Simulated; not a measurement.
**C₃H₇B: a spread of methods and bases**

How do the results and run time of C₃H₇B respond when the settings are drawn wide?

Program: an electronic-structure code, Gaussian basis. Level of theory: the settings change from run to run. These are calculated values, not measurements.

## 1. The relaxed structure

An earlier PBE0-D4 in a triple-zeta def2 set relaxation fixed the geometry.

11 atoms, charge 0, spin multiplicity 1.

Atoms are counted from 1 here; the program's logs count them from 0.

Bond lengths: B1–C2 1.541 Å, B1–H5 1.199 Å, B1–H6 1.197 Å, C2–C3 1.342 Å, C2–C4 1.501 Å, C3–H7 1.089 Å, C3–H8 1.085 Å, C4–H9 1.094 Å, C4–H10 1.094 Å, C4–H11 1.093 Å. Angles: C2–B1–H5 121.4°, C2–B1–H6 119.3°, H5–B1–H6 119.2°, B1–C2–C3 117.3°, B1–C2–C4 121.4°, C3–C2–C4 121.2°, C2–C3–H7 122.5°, C2–C3–H8 120.8°, H7–C3–H8 116.7°, C2–C4–H9 110.8°, C2–C4–H10 110.7°, C2–C4–H11 112.3°, H9–C4–H10 106.3°, H9–C4–H11 108.3°, H10–C4–H11 108.2°.

Geometry (Å):

```
B    -0.5441    1.3769    0.4991
C     0.0115   -0.0154    0.1438
C     0.3344   -0.8281    1.1617
C     0.1819   -0.4492   -1.2832
H    -0.8650    2.1578   -0.3518
H    -0.6595    1.6862    1.6500
H     0.7301   -1.8304    1.0064
H     0.2104   -0.5071    2.1904
H    -0.7703   -0.4023   -1.8192
H     0.8648    0.2215   -1.8126
H     0.5711   -1.4669   -1.3642
```

## 2. CAM-B3LYP/def2-SVP

Options: finite nuclei, D4 dispersion, the search for lower states set to off.

The input, in.yaml:

```yaml
crystal:
  periodic: [false, false, false]
  atoms:
    - {symbol: B, position_ang: [-0.544057, 1.376938, 0.499101]}
    - {symbol: C, position_ang: [0.011468, -0.015370, 0.143819]}
    - {symbol: C, position_ang: [0.334399, -0.828099, 1.161734]}
    - {symbol: C, position_ang: [0.181885, -0.449228, -1.283205]}
    - {symbol: H, position_ang: [-0.864974, 2.157828, -0.351777]}
    - {symbol: H, position_ang: [-0.659485, 1.686164, 1.650026]}
    - {symbol: H, position_ang: [0.730077, -1.830420, 1.006420]}
    - {symbol: H, position_ang: [0.210396, -0.507091, 2.190416]}
    - {symbol: H, position_ang: [-0.770334, -0.402304, -1.819191]}
    - {symbol: H, position_ang: [0.864830, 0.221481, -1.812634]}
    - {symbol: H, position_ang: [0.571096, -1.466900, -1.364208]}
basis:
  gaussian: {orbitals: def2-SVP, nuclear_model: gaussian}
hamiltonian: {xc: {name: CAM-B3LYP}, dispersion: d4}
scf: {lower_state_search: off}
output: {forces: true}
```

On the command line:

```sh
> dft run in.yaml --threads 2 --pin off --events-out ev --progress --plain --max-ram 4352MiB
```

Output, cut to the lines that bear on the results:

```text
Functional definition: CAM-B3LYP
  name "CAM-B3LYP"
  cite "Yanai, Tew & Handy, Chem. Phys. Lett. 393, 51 (2004) doi:10.1016/j.cplett.2004.06.011"
  cite "Iikura, Tsuneda, Yanai & Hirao, J. Chem. Phys. 115, 3540 (2001) doi:10.1063/1.1383587"
  cite "Becke, Phys. Rev. A 38, 3098 (1988) doi:10.1103/PhysRevA.38.3098"
  cite "Lee, Yang & Parr, Phys. Rev. B 37, 785 (1988) doi:10.1103/PhysRevB.37.785"
  cite "Vosko, Wilk & Nusair, Can. J. Phys. 58, 1200 (1980) doi:10.1139/p80-159"
[...]
  # Exact exchange under (alpha + beta erf(omega r))/r, Becke's under what is left of 1/r.
[...]
943 factors; integrals over basis functions are off by at most 1.5e-3 eV
276 factors; integrals over basis functions are off by at most 1.5e-5 eV
[...]
mean field -3894.88359770 eV, -143.1343321684 hartree, gradient 8.1e-6 eV, S^2 0.000000; 0 other end points of the search recorded, 0 dependent functions left out
[...]
reference -3894.88371201 eV, -143.1343363695 hartree; 15, 15 occupied and 76, 76 virtual orbitals, 943 factors
Total energy: -3895.03177047 eV, -143.1397774174 hartree
Atom 0 at    -0.544057     1.376938     0.499101 Å, force     0.037293    -0.088874    -0.026681 eV/Å
Atom 1 at     0.011468    -0.015370     0.143819 Å, force    -0.022754     0.050262    -0.026588 eV/Å
Atom 2 at     0.334399    -0.828099     1.161734 Å, force    -0.013371     0.046504    -0.028670 eV/Å
Atom 3 at     0.181885    -0.449228    -1.283205 Å, force    -0.016406     0.042831     0.102249 eV/Å
Atom 4 at    -0.864974     2.157828    -0.351777 Å, force    -0.063279     0.156308    -0.163951 eV/Å
Atom 5 at    -0.659485     1.686164     1.650026 Å, force    -0.028762     0.075557     0.219574 eV/Å
Atom 6 at     0.730077    -1.830420     1.006420 Å, force     0.103743    -0.266334    -0.043808 eV/Å
Atom 7 at     0.210396    -0.507091     2.190416 Å, force    -0.030340     0.071948     0.296818 eV/Å
Atom 8 at    -0.770334    -0.402304    -1.819191 Å, force    -0.223836     0.003579    -0.145898 eV/Å
Atom 9 at     0.864830     0.221481    -1.812634 Å, force     0.162951     0.153087    -0.144279 eV/Å
Atom 10 at     0.571096    -1.466900    -1.364208 Å, force     0.094762    -0.244867    -0.038766 eV/Å
Dipole moment:     0.084265    -0.209698    -0.030370 e Å
Checks for a lower state left out: stability, starts, cluster_reference, orbital_swaps, neighbouring_geometries, increment
```

Wall time 1.1 s (2 threads of Arm Neoverse V2, shared host).

Largest force 0.307 eV/Å, dipole 1.10 D.

## 3. HSE06/cc-pVTZ

Set apart from the defaults: unrestricted orbitals, D3(BJ) dispersion.

Changes to in.yaml since step 2:

```diff
@@ -15,5 +15,5 @@
 basis:
-  gaussian: {orbitals: def2-SVP, nuclear_model: gaussian}
-hamiltonian: {xc: {name: CAM-B3LYP}, dispersion: d4}
-scf: {lower_state_search: off}
+  gaussian: {orbitals: cc-pVTZ}
+magnetization: {spin_polarized: true, initial_magnetization: 0}
+hamiltonian: {xc: {name: HSE06}, dispersion: d3bj}
 output: {forces: true}
```

The command is unchanged.

Output, cut to the lines that bear on the results:

```text
Functional definition: HSE06
  name "HSE06"
  cite "Heyd, Scuseria & Ernzerhof, J. Chem. Phys. 118, 8207 (2003) doi:10.1063/1.1564060"
  cite "Krukau, Vydrov, Izmaylov & Scuseria, J. Chem. Phys. 125, 224106 (2006) doi:10.1063/1.2404663"
  cite "Heyd & Scuseria, J. Chem. Phys. 120, 7274 (2004) doi:10.1063/1.1668634"
  cite "Ernzerhof & Perdew, J. Chem. Phys. 109, 3313 (1998) doi:10.1063/1.476928"
  cite "Perdew, Burke & Ernzerhof, Phys. Rev. Lett. 77, 3865 (1996) doi:10.1103/PhysRevLett.77.3865"
  parent pbe
[...]
  # The whole range is PBE's own exchange, as in plane waves. The composition of these papers is wPBEh.
[...]
1151 factors; their error is unknown
109 factors; integrals over basis functions are off by at most 5.6e-7 eV
[...]
Atom 1 at     0.011468    -0.015370     0.143819 Å, force    -0.006496     0.010958    -0.006563 eV/Å
Atom 2 at     0.334399    -0.828099     1.161734 Å, force     0.012941    -0.019754     0.031266 eV/Å
Atom 3 at     0.181885    -0.449228    -1.283205 Å, force     0.005567    -0.011880    -0.022212 eV/Å
Atom 4 at    -0.864974     2.157828    -0.351777 Å, force     0.004662    -0.009576     0.013411 eV/Å
Atom 5 at    -0.659485     1.686164     1.650026 Å, force     0.001448    -0.004180    -0.016696 eV/Å
Atom 6 at     0.730077    -1.830420     1.006420 Å, force    -0.006605     0.012232     0.000458 eV/Å
Atom 7 at     0.210396    -0.507091     2.190416 Å, force    -0.001504    -0.002682    -0.016745 eV/Å
Atom 8 at    -0.770334    -0.402304    -1.819191 Å, force     0.013098    -0.000991     0.005278 eV/Å
Atom 9 at     0.864830     0.221481    -1.812634 Å, force    -0.011475    -0.008694     0.004706 eV/Å
Atom 10 at     0.571096    -1.466900    -1.364208 Å, force    -0.004534     0.014432    -0.001188 eV/Å
Dipole moment:     0.090766    -0.226243    -0.040884 e Å
```

Wall time 7.5 s (2 threads of Arm Neoverse V2, shared host); peak memory 0.56 GiB.

Largest force 0.039 eV/Å, dipole 1.19 D, ⟨S²⟩ 0.000.

## 4. RPBE/ANO-RCC-VTZP

Set apart from the defaults: atoms shaken by 0.15 Å, D3(BJ) dispersion.

The input, in.yaml:

```yaml
crystal:
  periodic: [false, false, false]
  atoms:
    - {symbol: B, position_ang: [-0.520006, 1.419747, 0.471008]}
    - {symbol: C, position_ang: [-0.160089, -0.120908, 0.026853]}
    - {symbol: C, position_ang: [0.146437, -1.039983, 1.165787]}
    - {symbol: C, position_ang: [0.536660, -0.595157, -1.280934]}
    - {symbol: H, position_ang: [-0.814975, 2.092993, -0.328926]}
    - {symbol: H, position_ang: [-0.797757, 1.627851, 1.780086]}
    - {symbol: H, position_ang: [0.676301, -1.663144, 0.850544]}
    - {symbol: H, position_ang: [0.027924, -0.072515, 2.281274]}
    - {symbol: H, position_ang: [-0.847638, -0.676583, -2.023842]}
    - {symbol: H, position_ang: [0.574045, 0.137158, -1.631510]}
    - {symbol: H, position_ang: [0.687674, -1.417002, -1.363572]}
basis:
  gaussian: {orbitals: ANO-RCC-VTZP}
hamiltonian: {xc: {name: RPBE}, dispersion: d3bj}
output: {forces: true}
```

Launched as before.

Output, cut to the lines that bear on the results:

```text
Functional definition: RPBE
  name "RPBE"
  cite "Hammer, Hansen & Nørskov, Phys. Rev. B 59, 7413 (1999) doi:10.1103/PhysRevB.59.7413"
  cite "Perdew, Burke & Ernzerhof, Phys. Rev. Lett. 77, 3865 (1996) doi:10.1103/PhysRevLett.77.3865"
[...]
1314 factors; their error is unknown
[...]
mean field -3892.78627734 eV, -143.0572570668 hartree, gradient 4.6e-5 eV, S^2 0.000000; 0 other end points of the search recorded, 0 dependent functions left out
[...]
reference -3892.78635353 eV, -143.0572598670 hartree; 15, 15 occupied and 203, 203 virtual orbitals, 1314 factors
Total energy: -3893.89936779 eV, -143.0981623864 hartree
Relativity: scalar
Atom 0 at    -0.520006     1.419747     0.471008 Å, force    -0.397261    -4.452343     3.003266 eV/Å
Atom 1 at    -0.160089    -0.120908     0.026853 Å, force     2.514318    -1.794929     4.245785 eV/Å
Atom 2 at     0.146437    -1.039983     1.165787 Å, force    -9.521338    16.728350     3.514494 eV/Å
Atom 3 at     0.536660    -0.595157    -1.280934 Å, force   -12.668922    -0.220250    11.104263 eV/Å
Atom 4 at    -0.814975     2.092993    -0.328926 Å, force    -0.421429     2.775261    -2.310290 eV/Å
Atom 5 at    -0.797757     1.627851     1.780086 Å, force     0.655605    -0.274362    -2.094798 eV/Å
Atom 6 at     0.676301    -1.663144     0.850544 Å, force     8.420761   -10.719470    -3.212765 eV/Å
Atom 7 at     0.027924    -0.072515     2.281274 Å, force     0.488870    -3.740091    -2.596111 eV/Å
Atom 8 at    -0.847638    -0.676583    -2.023842 Å, force     2.699800    -0.116634     1.174705 eV/Å
Atom 9 at     0.574045     0.137158    -1.631510 Å, force     3.533719    19.017762   -10.875385 eV/Å
Atom 10 at     0.687674    -1.417002    -1.363572 Å, force     4.695877   -17.203295    -1.953166 eV/Å
Dipole moment:     0.230339    -0.057567    -0.144550 e Å
```

Run time: 8 s. Hardware: 2 threads of Arm Neoverse V2, shared host; peak memory 0.33 GiB.

Largest force 22.191 eV/Å, dipole 1.34 D.

## 5. RPA/aug-cc-pVDZ

Set apart from the defaults: atoms shaken by 0.15 Å, a point charge of 0.50 e beside it, high accuracy.

The input, in.yaml:

```yaml
crystal:
  periodic: [false, false, false]
  atoms:
    - {symbol: B, position_ang: [-0.681490, 1.181706, 0.768408]}
    - {symbol: C, position_ang: [0.040238, -0.060265, -0.250745]}
    - {symbol: C, position_ang: [0.416544, -0.760846, 0.901773]}
    - {symbol: C, position_ang: [0.023603, -0.276107, -1.284400]}
    - {symbol: H, position_ang: [-0.717669, 2.231201, -0.273382]}
    - {symbol: H, position_ang: [-0.875350, 1.731785, 1.769657]}
    - {symbol: H, position_ang: [0.898780, -1.699879, 1.255823]}
    - {symbol: H, position_ang: [0.016010, -0.302921, 2.060791]}
    - {symbol: H, position_ang: [-0.550695, -0.409098, -1.965100]}
    - {symbol: H, position_ang: [0.710074, 0.336686, -1.983644]}
    - {symbol: H, position_ang: [0.453284, -1.723942, -1.463951]}
basis:
  gaussian: {orbitals: aug-cc-pVDZ, point_charges: [{charge: 0.50, position_ang: [5.731, 0.529, -0.620]}]}
hamiltonian: {xc: {name: HF}}
correlation: {method: rpa}
accuracy: high
```

Same command.

Output:

```text
Functional definition: HF
  name "HF"
  cite "Fock, Z. Phys. 61, 126 (1930) doi:10.1007/BF01340294"
  parent pbe
  exchange = exact_x
  correlation = 0
3043 factors; integrals over basis functions are off by at most 3.3e-9 eV
mean field evaluation 1: about -3853.0561 eV, gradient 4.6e1 eV
mean field evaluation 2: about -3853.0572 eV, gradient 4.6e1 eV
mean field evaluation 4: about -3859.1730 eV, gradient 4.8e0 eV
mean field evaluation 8: about -3859.2834 eV, gradient 3.1e-2 eV
mean field -3859.28336801 eV, -141.8260478581 hartree, gradient 2.5e-8 eV, S^2 0.000000; 0 other end points of the search recorded, 0 dependent functions left out; unrestricted orbitals would lower it
mean field evaluation 16: about -3859.3118 eV, gradient 9.4e-2 eV
4 core orbitals not correlated: weight in the atoms' cores, before any rotation towards them, 1.000 or more for the frozen orbitals, at most 0.000 for the correlated occupied ones
reference -3859.28336801 eV, -141.8260478581 hartree; 11, 11 occupied and 140, 140 virtual orbitals, 3043 factors
Total energy: -3876.68229252 eV, -142.4654465403 hartree
```

It took 13 s on 2 threads of Arm Neoverse V2, shared host; peak memory 0.76 GiB.

(Part 1 of 2 ends here.)
